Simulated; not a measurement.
Geometry optimisation, DFT PBE-D3(BJ), scalar-relativistic, plane waves, PAW.

The input (input.yaml):

```yaml
crystal:
  lattice:
    - [7.654698, 0.0, 0.0]
    - [-1.966253, 7.44184, 0.0]
    - [0.0, 0.0, 17.362052]
  atoms:
    - { symbol: Ti, position: [0.45374713, 0.79556976, 0.05759688] }
    - { symbol: Ti, position: [0.1471429, 0.59764574, 0.16675075] }
    - { symbol: O, position: [0.90829921, 0.63008416, 0.14853438] }
    - { symbol: O, position: [0.69259085, 0.76313134, 0.07581325] }
    - { symbol: O, position: [0.58980649, 0.36439769, 0.11240542] }
    - { symbol: O, position: [0.01108358, 0.0288178, 0.11194221] }
    - { symbol: Ti, position: [0.95374714, 0.79556976, 0.05759688] }
    - { symbol: Ti, position: [0.64714291, 0.59764574, 0.16675075] }
    - { symbol: O, position: [0.40829919, 0.63008416, 0.14853438] }
    - { symbol: O, position: [0.19259083, 0.76313134, 0.07581325] }
    - { symbol: O, position: [0.08980647, 0.36439769, 0.11240542] }
    - { symbol: O, position: [0.5110836, 0.0288178, 0.11194221] }
    - { symbol: Ti, position: [0.05463721, 0.18878522, 0.19968361] }
    - { symbol: Ti, position: [0.74803297, 0.99086123, 0.30883748] }
    - { symbol: O, position: [0.50918929, 0.02329962, 0.29062111] }
    - { symbol: O, position: [0.29348093, 0.1563468, 0.21789998] }
    - { symbol: O, position: [0.19069653, 0.75761317, 0.25449215] }
    - { symbol: O, position: [0.61197365, 0.42203328, 0.25402895] }
    - { symbol: Ti, position: [0.55463723, 0.18878522, 0.19968361] }
    - { symbol: Ti, position: [0.24803295, 0.99086123, 0.30883748] }
    - { symbol: O, position: [0.00918927, 0.02329962, 0.29062111] }
    - { symbol: O, position: [0.79348095, 0.1563468, 0.21789998] }
    - { symbol: O, position: [0.69069654, 0.75761317, 0.25449215] }
    - { symbol: O, position: [0.11197364, 0.42203328, 0.25402895] }
    - { symbol: Si, position: [0.62861115, 0.00708041, 0.45858937] }
    - { symbol: H, position: [0.95639866, 0.14539804, 0.36182661] }
    - { symbol: H, position: [0.77068945, 0.1621593, 0.49849479] }
    - { symbol: H, position: [0.45038621, 0.02057851, 0.49849479] }
    - { symbol: H, position: [0.62861115, 0.00708041, 0.55535212] }
basis:
  ecutwfc: 420.0
kpoints:
  mp_grid: { grid: [2, 2, 1] }
hamiltonian:
  xc: pbe
  dispersion: d3bj
  pseudopotentials: { kind: paw, paw: { folder: soft_1 } }
scf:
  occupations: { method: fermi_dirac, width: 0.02 }
  lower_state_search: "off"
relax:
  f_tol: 0.03
  max_steps: 60
  adjacent_minimum: "off"
  constraints: [{ sites: [0, 3, 6, 9] }]
```

Run as:

```bash
$ dft run input.yaml --threads 4 --pin off --max-ram 10240MiB --backend cpu --events-out ev --progress --plain --runs-dir out
```

Q: Where does it end, and by what steps?

A: The forces met the threshold. The force dipped under the threshold on the way, but the program's further checks kept it going. Limits of this set-up: coarse k mesh, thin slab, slab without dipole correction, a typed lattice constant that wasn't relaxed here. After 25 steps the energy has fallen by 13.696 eV; H29 moved furthest, 2.48 Å. Parted: Ti14–H26 (1.96 → 2.64 Å). Joined: O21–H26 (1.66 → 0.99 Å).

| step | energy less start (eV) | largest force component (eV/Å) | accepted |
| --- | --- | --- | --- |
| 0 | 0.0000 | 5.779 | yes |
| 1 | -5.2776 | 4.014 | yes |
| 2 | -9.4003 | 3.521 | yes |
| 3 | -11.5166 | 2.623 | yes |
| 4 | -10.9170 | 12.369 | no |
| 5 | -12.0621 | 1.644 | yes |
| 6 | -12.3927 | 0.483 | yes |
| 7 | -12.6873 | 0.403 | yes |
| 8 | -12.9546 | 0.387 | yes |
| 9 | -13.1441 | 0.329 | yes |
| 10 | -13.3109 | 0.271 | yes |
| 11 | -13.4212 | 0.284 | yes |
| 12 | -13.5127 | 0.346 | yes |
| 13 | -13.5764 | 0.315 | yes |
| 14 | -13.6186 | 0.242 | yes |
| 15 | -13.6476 | 0.215 | yes |
| 16 | -13.6629 | 0.069 | yes |
| 17 | -13.6718 | 0.124 | yes |
| 18 | -13.6775 | 0.158 | yes |
| 19 | -13.6856 | 0.170 | yes |
| 20 | -13.6894 | 0.171 | yes |
| 21 | -13.6930 | 0.096 | yes |
| 22 | -13.6949 | 0.069 | yes |
| 23 | -13.6953 | 0.049 | yes |
| 24 | -13.6956 | 0.020 | yes |
| 25 | -13.6957 | 0.020 | yes |

```xyz
29
Lattice="7.6547 0.0000 0.0000 -1.9663 7.4418 0.0000 0.0000 0.0000 17.3621" Properties=species:S:1:pos:R:3
Ti 1.909 5.921 1.000
Ti -0.014 4.490 2.981
O 5.718 4.884 2.591
O 3.801 5.679 1.316
O 3.894 2.987 1.557
O 0.005 0.164 1.252
Ti 5.736 5.921 1.000
Ti 3.808 4.512 3.038
O 1.892 4.915 2.633
O -0.026 5.679 1.316
O -0.089 3.006 1.493
O 3.880 0.143 1.299
Ti -0.036 1.685 2.575
Ti 3.679 7.536 4.754
O 3.786 0.364 4.784
O 1.908 1.097 2.980
O -0.154 5.853 4.299
O 3.734 3.031 4.032
Ti 3.885 1.701 2.687
Ti 0.014 7.561 4.532
O 0.141 0.647 5.078
O 5.792 1.223 3.165
O 3.902 5.836 4.408
O 0.104 3.014 3.986
Si 5.717 0.687 7.312
H 7.750 1.634 5.173
H 6.134 2.131 7.441
H 4.424 0.572 8.072
H 6.738 -0.087 8.100
```

Whether the end is a true minimum wasn't checked by a vibrational analysis.

Run time: 120 s on 4 threads of Intel(R) Xeon(R) 6975P-C (Granite Rapids), with other jobs on the host, peak memory 2.6 GiB.
